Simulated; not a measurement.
**GaBHCl (triplet): one geometry, many settings at distance Ga2–Cl3 = 2.620 Å**

Aim: run GaBHCl (triplet) at one geometry under a spread of methods and options, and see what each costs and gives.

Computed with an electronic-structure code, Gaussian basis. Level: the settings change from run to run.

40 further runs of the same task are left out: 1 for a known fault of the program, 34 that didn't finish, 5 set aside as unsound or not needed.

## Step 1: The system

The geometry derives from a PBE0/def2-TZVP stationary point (not a proven minimum). One bond is set to the value named and the two fragments are kept rigid. No spin-orbit coupling is included. The filled d shell of Ga may be among the frozen orbitals whatever the setting's name suggests; the logs give the count.

4 atoms, charge 0, spin multiplicity 3.

Atoms are counted from 1 here; the program's logs count them from 0.

Bond lengths: B1–Ga2 1.909 Å, B1–H4 1.183 Å, Ga2–Cl3 2.620 Å. Angles: Ga2–B1–H4 148.6°, B1–Ga2–Cl3 161.5°.

## Step 2: CCSD/6-31G

The input, in.yaml:

```yaml
crystal:
  periodic: [false, false, false]
  atoms:
    - {symbol: B, position_ang: [0.000000, -0.253973, 1.299588]}
    - {symbol: Ga, position_ang: [0.000000, 0.186982, -0.557352]}
    - {symbol: Cl, position_ang: [0.000000, -0.045576, -3.167011]}
    - {symbol: H, position_ang: [0.000000, 0.112568, 2.424775]}
basis:
  gaussian: {orbitals: 6-31G}
magnetization: {spin_polarized: false, initial_magnetization: 2}
hamiltonian: {xc: {name: PBE0}}
correlation: {method: ccsd, electrons: valence}
```

The run is started by

```bash
$ dft run in.yaml --threads 1 --pin off --events-out ev --progress --plain --max-ram 2393MiB
```

Standard output:

```text
Functional definition: PBE0
  name "PBE0"
  cite "Adamo & Barone, J. Chem. Phys. 110, 6158 (1999) doi:10.1063/1.478522"
  cite "Perdew, Burke & Ernzerhof, Phys. Rev. Lett. 77, 3865 (1996) doi:10.1103/PhysRevLett.77.3865"
  parent pbe
  parameter a = 0.25
  parameter kappa = 0.804
  parameter beta = 0.06672455060314922
  exchange = (1 - a)*pbe_x(kappa = kappa, mu = beta*pi^2/3) + a*exact_x
  correlation = pbe_c(beta = beta)
548 factors; integrals over basis functions are off by at most 2.8e-4 eV
mean field evaluation 1: about -65566.6569 eV, gradient 2.3e1 eV
mean field evaluation 2: about -65566.6724 eV, gradient 2.3e1 eV
mean field evaluation 4: about -65568.3867 eV, gradient 3.1e0 eV
mean field evaluation 8: about -65568.4445 eV, gradient 2.9e-1 eV
mean field evaluation 16: about -65568.4454 eV, gradient 8.0e-5 eV
mean field -65568.44540424 eV, -2409.5959247171 hartree, gradient 1.1e-6 eV, S^2 2.000000; 2 other end points of the search recorded, 0 dependent functions left out
mean field evaluation 32: about -65513.4514 eV, gradient 8.5e-1 eV
mean field evaluation 64: about -65513.4696 eV, gradient 6.1e-1 eV
15 core orbitals not correlated: weight in the atoms' cores, before any rotation towards them, 1.000 or more for the frozen orbitals, at most 0.000 for the correlated occupied ones
reference -65512.90269592 eV, -2407.5547678347 hartree; 13, 11 occupied and 25, 27 virtual orbitals, 548 factors
second order -8.20107891 eV of doubles, -0.36620933 eV of singles
cycle   1  -8.05149658 eV  change    5.0e-1 eV  update   1.0e-1
cycle   2  -8.36532326 eV  change   -3.1e-1 eV  update   3.6e-2
cycle   3  -8.45281747 eV  change   -8.7e-2 eV  update   1.7e-2
cycle   4  -8.44405275 eV  change    8.8e-3 eV  update   5.8e-3
cycle   5  -8.44591586 eV  change   -1.9e-3 eV  update   3.4e-3
cycle   6  -8.44653676 eV  change   -6.2e-4 eV  update   1.8e-3
cycle   7  -8.44589209 eV  change    6.4e-4 eV  update   8.9e-4
cycle   8  -8.44616872 eV  change   -2.8e-4 eV  update   4.5e-4
cycle   9  -8.44626489 eV  change   -9.6e-5 eV  update   2.1e-4
cycle  10  -8.44618256 eV  change    8.2e-5 eV  update   1.0e-4
cycle  11  -8.44621360 eV  change   -3.1e-5 eV  update   4.6e-5
cycle  12  -8.44620275 eV  change    1.1e-5 eV  update   1.8e-5
Total energy: -65521.34889867 eV, -2407.8651600607 hartree
```

Run time: 6 s. Hardware: 1 thread of AMD EPYC 7R43, shared host.

From the report: correlation -8.4462 eV; T1 0.017; largest double amplitude 0.06. The orbitals are Kohn-Sham ones, so correlation energy and T1 don't compare with those on Hartree-Fock orbitals.

## Step 3: MP2 on UHF/def2-SVP

Changes to in.yaml since step 2:

```diff
@@ -8,5 +8,4 @@
 basis:
-  gaussian: {orbitals: 6-31G}
-magnetization: {spin_polarized: false, initial_magnetization: 2}
-hamiltonian: {xc: {name: PBE0}}
-correlation: {method: ccsd, electrons: valence}
+  gaussian: {orbitals: def2-SVP}
+magnetization: {spin_polarized: true, initial_magnetization: 2}
+correlation: {method: mp2, electrons: outside_noble_gas}
```

Launched as before.

Standard output:

```text
Functional definition: HF
  name "HF"
  cite "Fock, Z. Phys. 61, 126 (1930) doi:10.1007/BF01340294"
  parent pbe
  exchange = exact_x
  correlation = 0
674 factors; integrals over basis functions are off by at most 8.7e-4 eV
mean field evaluation 1: about -65509.9723 eV, gradient 1.3e1 eV
mean field evaluation 2: about -65509.9889 eV, gradient 1.3e1 eV
mean field evaluation 4: about -65511.8832 eV, gradient 2.2e0 eV
mean field evaluation 8: about -65511.9978 eV, gradient 2.3e-1 eV
mean field evaluation 16: about -65512.0020 eV, gradient 4.4e-6 eV
mean field evaluation 32: about -65512.0009 eV, gradient 1.3e-1 eV
mean field -65512.00198672 eV, -2407.5216673822 hartree, gradient 4.4e-6 eV, S^2 2.031144; 4 other end points of the search recorded, 0 dependent functions left out
20 core orbitals not correlated: weight in the atoms' cores, before any rotation towards them, 0.997 or more for the frozen orbitals, at most 0.001 for the correlated occupied ones
reference -65512.00198672 eV, -2407.5216673822 hartree; 8, 6 occupied and 41, 43 virtual orbitals, 674 factors
second order -6.47864731 eV of doubles, -0.00000000 eV of singles
Total energy: -65518.48063403 eV, -2407.7597532795 hartree
```

Wall time 2.7 s (1 thread of AMD EPYC 7R43, shared host).

From the report: ⟨S²⟩ of the determinant 2.031 (pure triplet: 2.00).

## Step 4: HF/cc-pVDZ

Changes to in.yaml since step 3:

```diff
@@ -8,4 +8,5 @@
 basis:
-  gaussian: {orbitals: def2-SVP}
-magnetization: {spin_polarized: true, initial_magnetization: 2}
-correlation: {method: mp2, electrons: outside_noble_gas}
+  gaussian: {orbitals: cc-pVDZ}
+magnetization: {spin_polarized: false, initial_magnetization: 2}
+hamiltonian: {xc: hf}
+output: {forces: true, orbitals: {seedname: orbitals}}
```

The command is unchanged.

Standard output:

```text
Functional definition: HF
  name "HF"
  cite "Fock, Z. Phys. 61, 126 (1930) doi:10.1007/BF01340294"
  parent pbe
  exchange = exact_x
  correlation = 0
695 factors; integrals over basis functions are off by at most 6.9e-4 eV
mean field evaluation 1: about -65520.4805 eV, gradient 1.8e1 eV
mean field evaluation 2: about -65520.4992 eV, gradient 1.8e1 eV
mean field evaluation 4: about -65522.3787 eV, gradient 2.0e0 eV
mean field evaluation 8: about -65522.4318 eV, gradient 2.9e-1 eV
mean field evaluation 16: about -65522.4353 eV, gradient 3.4e-5 eV
mean field evaluation 32: about -65521.9168 eV, gradient 1.9e0 eV
mean field evaluation 64: about -65522.3763 eV, gradient 7.9e-1 eV
mean field evaluation 96: about -65521.2003 eV, gradient 1.1e-1 eV
mean field evaluation 128: about -65519.0039 eV, gradient 3.9e0 eV
mean field -65522.43532431 eV, -2407.9050854666 hartree, gradient 3.4e-5 eV, S^2 2.000000; 3 other end points of the search recorded, 0 dependent functions left out
the calculation of the forces begins
reference -65522.43532431 eV, -2407.9050854666 hartree; 28, 26 occupied and 36, 38 virtual orbitals, 695 factors
Total energy: -65522.43532431 eV, -2407.9050854666 hartree
Atom 0 at     0.000000    -0.253973     1.299588 Å, force     0.000000    -0.356723     0.591123 eV/Å
Atom 1 at     0.000000     0.186982    -0.557352 Å, force    -0.000000     0.094377    -3.712535 eV/Å
Atom 2 at     0.000000    -0.045576    -3.167011 Å, force    -0.000000     0.197874     3.121185 eV/Å
Atom 3 at     0.000000     0.112568     2.424775 Å, force     0.000000     0.064472     0.000226 eV/Å
Dipole moment:    -0.000000     0.109637     0.649380 e Å
```

Run time: 4.7 s. Hardware: 1 thread of AMD EPYC 7R43, shared host.

## Step 5: CCSD on UHF/cc-pVDZ

The input, in.yaml:

```yaml
crystal:
  periodic: [false, false, false]
  atoms:
    - {symbol: B, position_ang: [0.000000, -0.253973, 1.299588]}
    - {symbol: Ga, position_ang: [0.000000, 0.186982, -0.557352]}
    - {symbol: Cl, position_ang: [0.000000, -0.045576, -3.167011]}
    - {symbol: H, position_ang: [0.000000, 0.112568, 2.424775]}
basis:
  gaussian: {orbitals: cc-pVDZ, fitting: {mean_field: def2-universal-jkfit}}
magnetization: {spin_polarized: true, initial_magnetization: 2}
correlation: {method: ccsd, electrons: outside_noble_gas}
scf: {lower_state_search: off}
output: {forces: true}
```

Same command.

Standard output:

```text
Functional definition: HF
  name "HF"
  cite "Fock, Z. Phys. 61, 126 (1930) doi:10.1007/BF01340294"
  parent pbe
  exchange = exact_x
  correlation = 0
these checks for a lower state are left out or cut short: starts, cluster_reference, orbital_swaps, neighbouring_geometries, increment
487 factors; integrals over basis functions are off by at most 2.5e-1 eV
mean field evaluation 1: about -65520.5632 eV, gradient 1.3e1 eV
mean field evaluation 2: about -65522.1478 eV, gradient 6.7e0 eV
mean field evaluation 4: about -65522.5786 eV, gradient 6.9e-1 eV
mean field evaluation 8: about -65522.6018 eV, gradient 4.1e-5 eV
mean field -65522.60176253 eV, -2407.9112019584 hartree, gradient 1.9e-6 eV, S^2 2.032530; 0 other end points of the search recorded, 0 dependent functions left out
20 core orbitals not correlated: weight in the atoms' cores, before any rotation towards them, 0.998 or more for the frozen orbitals, at most 0.001 for the correlated occupied ones
reference -65522.60176253 eV, -2407.9112019584 hartree; 8, 6 occupied and 36, 38 virtual orbitals, 487 factors
second order -6.52186962 eV of doubles, -0.00000000 eV of singles
cycle   1  -7.17702951 eV  change   -6.6e-1 eV  update   8.5e-2
cycle   2  -7.42438862 eV  change   -2.5e-1 eV  update   3.5e-2
cycle   3  -7.50115541 eV  change   -7.7e-2 eV  update   2.3e-2
cycle   4  -7.50186028 eV  change   -7.0e-4 eV  update   1.0e-2
cycle   5  -7.50180153 eV  change    5.9e-5 eV  update   5.5e-3
cycle   6  -7.50403874 eV  change   -2.2e-3 eV  update   3.3e-3
cycle   7  -7.50471434 eV  change   -6.8e-4 eV  update   1.6e-3
cycle   8  -7.50495567 eV  change   -2.4e-4 eV  update   7.6e-4
cycle   9  -7.50501603 eV  change   -6.0e-5 eV  update   3.4e-4
cycle  10  -7.50488468 eV  change    1.3e-4 eV  update   1.6e-4
cycle  11  -7.50488076 eV  change    3.9e-6 eV  update   7.4e-5
cycle  12  -7.50489957 eV  change   -1.9e-5 eV  update   3.6e-5
cycle  13  -7.50491611 eV  change   -1.7e-5 eV  update   1.6e-5
cycle  14  -7.50492443 eV  change   -8.3e-6 eV  update   7.9e-6
cycle  15  -7.50492368 eV  change    7.5e-7 eV  update   3.0e-6
cycle  16  -7.50492262 eV  change    1.1e-6 eV  update   1.4e-6
cycle  17  -7.50492202 eV  change    6.0e-7 eV  update   6.8e-7
cycle  18  -7.50492200 eV  change    1.2e-8 eV  update   4.0e-7
the calculation of the forces begins
Total energy: -65530.10668453 eV, -2408.1870027550 hartree
Atom 0 at     0.000000    -0.253973     1.299588 Å, force     0.000000    -0.490772     0.602281 eV/Å
Atom 1 at     0.000000     0.186982    -0.557352 Å, force    -0.000000     0.135867    -3.947787 eV/Å
Atom 2 at     0.000000    -0.045576    -3.167011 Å, force    -0.000000     0.203274     3.004186 eV/Å
Atom 3 at     0.000000     0.112568     2.424775 Å, force     0.000000     0.151632     0.341319 eV/Å
Dipole moment:    -0.000000     0.098788     0.514295 e Å
Checks for a lower state left out: starts, cluster_reference, orbital_swaps, neighbouring_geometries, increment
```

Wall time 6.5 s (1 thread of AMD EPYC 7R43, shared host).

From the report: ⟨S²⟩ of the determinant 2.033 (pure triplet: 2.00); correlation -7.5049 eV; T1 0.027; largest double amplitude 0.06.

## Step 6: HF/STO-3G

The input, in.yaml:

```yaml
crystal:
  periodic: [false, false, false]
  atoms:
    - {symbol: B, position_ang: [0.000000, -0.253973, 1.299588]}
    - {symbol: Ga, position_ang: [0.000000, 0.186982, -0.557352]}
    - {symbol: Cl, position_ang: [0.000000, -0.045576, -3.167011]}
    - {symbol: H, position_ang: [0.000000, 0.112568, 2.424775]}
basis:
  gaussian: {orbitals: STO-3G, fitting: {mean_field: def2-universal-jkfit}}
magnetization: {spin_polarized: false, initial_magnetization: 2}
hamiltonian: {xc: hf}
scf: {lower_state_search: full}
output: {forces: true, orbitals: {seedname: orbitals}}
```

Same command.

Standard output:

```text
Functional definition: HF
  name "HF"
  cite "Fock, Z. Phys. 61, 126 (1930) doi:10.1007/BF01340294"
  parent pbe
  exchange = exact_x
  correlation = 0
487 factors; integrals over basis functions are off by at most 1.6e-2 eV
mean field evaluation 1: about -64767.9563 eV, gradient 1.7e1 eV
mean field evaluation 2: about -64769.4238 eV, gradient 1.1e1 eV
mean field evaluation 4: about -64771.1819 eV, gradient 2.0e0 eV
mean field evaluation 8: about -64771.2558 eV, gradient 6.2e-1 eV
mean field evaluation 16: about -64773.4407 eV, gradient 1.1e-1 eV
mean field evaluation 32: about -64773.5062 eV, gradient 4.3e-1 eV
mean field evaluation 64: about -64773.4765 eV, gradient 2.6e-1 eV
mean field evaluation 96: about -64770.6154 eV, gradient 6.1e0 eV
mean field evaluation 128: about -64772.2068 eV, gradient 7.0e0 eV
mean field evaluation 160: about -64771.8633 eV, gradient 7.3e0 eV
mean field evaluation 192: about -64771.4386 eV, gradient 6.6e0 eV
mean field evaluation 224: about -64771.0702 eV, gradient 5.7e0 eV
mean field evaluation 256: about -64771.2705 eV, gradient 6.0e-1 eV
mean field evaluation 288: about -64762.2020 eV, gradient 1.9e1 eV
mean field evaluation 320: about -64773.4897 eV, gradient 5.5e-1 eV
mean field evaluation 352: about -64681.6103 eV, gradient 1.5e2 eV
mean field evaluation 384: about -64683.4856 eV, gradient 9.7e1 eV
mean field evaluation 416: about -64771.2471 eV, gradient 8.9e-6 eV
mean field evaluation 448: about -64772.2419 eV, gradient 4.7e-6 eV
mean field -64773.51266197 eV, -2380.3826852635 hartree, gradient 7.6e-6 eV, S^2 2.000000; 13 other end points of the search recorded, 0 dependent functions left out
the calculation of the forces begins
reference -64773.51266197 eV, -2380.3826852635 hartree; 28, 26 occupied and 5, 7 virtual orbitals, 487 factors
Total energy: -64773.51266197 eV, -2380.3826852635 hartree
Atom 0 at     0.000000    -0.253973     1.299588 Å, force     0.000000     0.361758    -2.914666 eV/Å
Atom 1 at     0.000000     0.186982    -0.557352 Å, force    -0.000000     0.412061    -0.139874 eV/Å
Atom 2 at     0.000000    -0.045576    -3.167011 Å, force    -0.000000    -0.374124     3.805232 eV/Å
Atom 3 at     0.000000     0.112568     2.424775 Å, force     0.000000    -0.399695    -0.750692 eV/Å
Dipole moment:    -0.000000    -0.385937     0.860024 e Å
```

It took 12 s on 1 thread of AMD EPYC 7R43, shared host.

## Step 7: CCSD on UHF/cc-pVDZ

The input, in.yaml:

```yaml
crystal:
  periodic: [false, false, false]
  atoms:
    - {symbol: B, position_ang: [0.000000, -0.253973, 1.299588]}
    - {symbol: Ga, position_ang: [0.000000, 0.186982, -0.557352]}
    - {symbol: Cl, position_ang: [0.000000, -0.045576, -3.167011]}
    - {symbol: H, position_ang: [0.000000, 0.112568, 2.424775]}
basis:
  gaussian: {orbitals: cc-pVDZ}
magnetization: {spin_polarized: true, initial_magnetization: 2}
hamiltonian: {pseudopotentials: {relativity: none}}
correlation: {method: ccsd, electrons: valence, diis_vectors: 4}
output: {forces: true}
```

Same command.

Standard output:

```text
Functional definition: HF
  name "HF"
  cite "Fock, Z. Phys. 61, 126 (1930) doi:10.1007/BF01340294"
  parent pbe
  exchange = exact_x
  correlation = 0
695 factors; integrals over basis functions are off by at most 6.9e-4 eV
mean field evaluation 1: about -65520.5399 eV, gradient 1.3e1 eV
mean field evaluation 2: about -65520.5619 eV, gradient 1.3e1 eV
mean field evaluation 4: about -65522.4813 eV, gradient 2.1e0 eV
mean field evaluation 8: about -65522.5973 eV, gradient 3.4e-1 eV
mean field evaluation 16: about -65522.6048 eV, gradient 5.5e-6 eV
mean field evaluation 32: about -65522.6045 eV, gradient 6.1e-2 eV
mean field evaluation 64: about -65516.0593 eV, gradient 1.6e1 eV
mean field evaluation 96: about -65519.5474 eV, gradient 1.4e-1 eV
mean field evaluation 128: about -65519.5156 eV, gradient 8.8e-1 eV
mean field evaluation 160: about -65519.5420 eV, gradient 3.0e-1 eV
mean field evaluation 192: about -65519.1778 eV, gradient 1.8e-1 eV
mean field evaluation 224: about -65514.3907 eV, gradient 2.0e1 eV
mean field -65522.60483299 eV, -2407.9113147957 hartree, gradient 5.5e-6 eV, S^2 2.032516; 7 other end points of the search recorded, 0 dependent functions left out
determinant -65522.60483299 eV, -2407.9113147957 hartree, with singles and doubles -65530.63260691 eV, -2408.2063300459 hartree
determinant -65521.40050347 eV, -2407.8670565020 hartree, with singles and doubles -65529.15860692 eV, -2408.1521615452 hartree
determinant -65519.18662614 eV, -2407.7856980108 hartree, with singles and doubles -65526.95744673 eV, -2408.0712704002 hartree
15 core orbitals not correlated: weight in the atoms' cores, before any rotation towards them, 1.000 or more for the frozen orbitals, at most 0.000 for the correlated occupied ones
reference -65522.60483299 eV, -2407.9113147957 hartree; 13, 11 occupied and 36, 38 virtual orbitals, 695 factors
second order -7.04081126 eV of doubles, -0.00000000 eV of singles
cycle   1  -8.02849367 eV  change   -7.2e-4 eV  update   3.4e-3
cycle   2  -8.02934722 eV  change   -8.5e-4 eV  update   2.7e-3
cycle   3  -8.02978753 eV  change   -4.4e-4 eV  update   1.8e-3
cycle   4  -8.02968332 eV  change    1.0e-4 eV  update   5.7e-4
cycle   5  -8.03047592 eV  change   -7.9e-4 eV  update   2.4e-4
cycle   6  -8.03071899 eV  change   -2.4e-4 eV  update   8.8e-5
cycle   7  -8.03077029 eV  change   -5.1e-5 eV  update   5.2e-5
cycle   8  -8.03076765 eV  change    2.6e-6 eV  update   2.9e-5
cycle   9  -8.03073498 eV  change    3.3e-5 eV  update   1.5e-5
cycle  10  -8.03071637 eV  change    1.9e-5 eV  update   9.6e-6
cycle  11  -8.03071435 eV  change    2.0e-6 eV  update   6.1e-6
cycle  12  -8.03071723 eV  change   -2.9e-6 eV  update   4.3e-6
cycle  13  -8.03072215 eV  change   -4.9e-6 eV  update   2.9e-6
cycle  14  -8.03072391 eV  change   -1.8e-6 eV  update   1.5e-6
cycle  15  -8.03072409 eV  change   -1.8e-7 eV  update   7.8e-7
cycle  16  -8.03072399 eV  change    1.1e-7 eV  update   5.3e-7
cycle  17  -8.03072386 eV  change    1.3e-7 eV  update   3.2e-7
the calculation of the forces begins
Total energy: -65530.63555685 eV, -2408.2064384541 hartree
Atom 0 at     0.000000    -0.253973     1.299588 Å, force    -0.000000    -0.435230     0.407436 eV/Å
Atom 1 at     0.000000     0.186982    -0.557352 Å, force     0.000000     0.088043    -3.789975 eV/Å
Atom 2 at     0.000000    -0.045576    -3.167011 Å, force    -0.000000     0.204065     3.051377 eV/Å
Atom 3 at     0.000000     0.112568     2.424775 Å, force     0.000000     0.143122     0.331163 eV/Å
Dipole moment:    -0.000000     0.094559     0.520805 e Å
```

Run time: 32 s. Hardware: 1 thread of AMD EPYC 7R43, shared host.

From the report: ⟨S²⟩ of the determinant 2.033 (pure triplet: 2.00); correlation -8.0307 eV; T1 0.021; largest double amplitude 0.06.

[end of part 1 of 2]
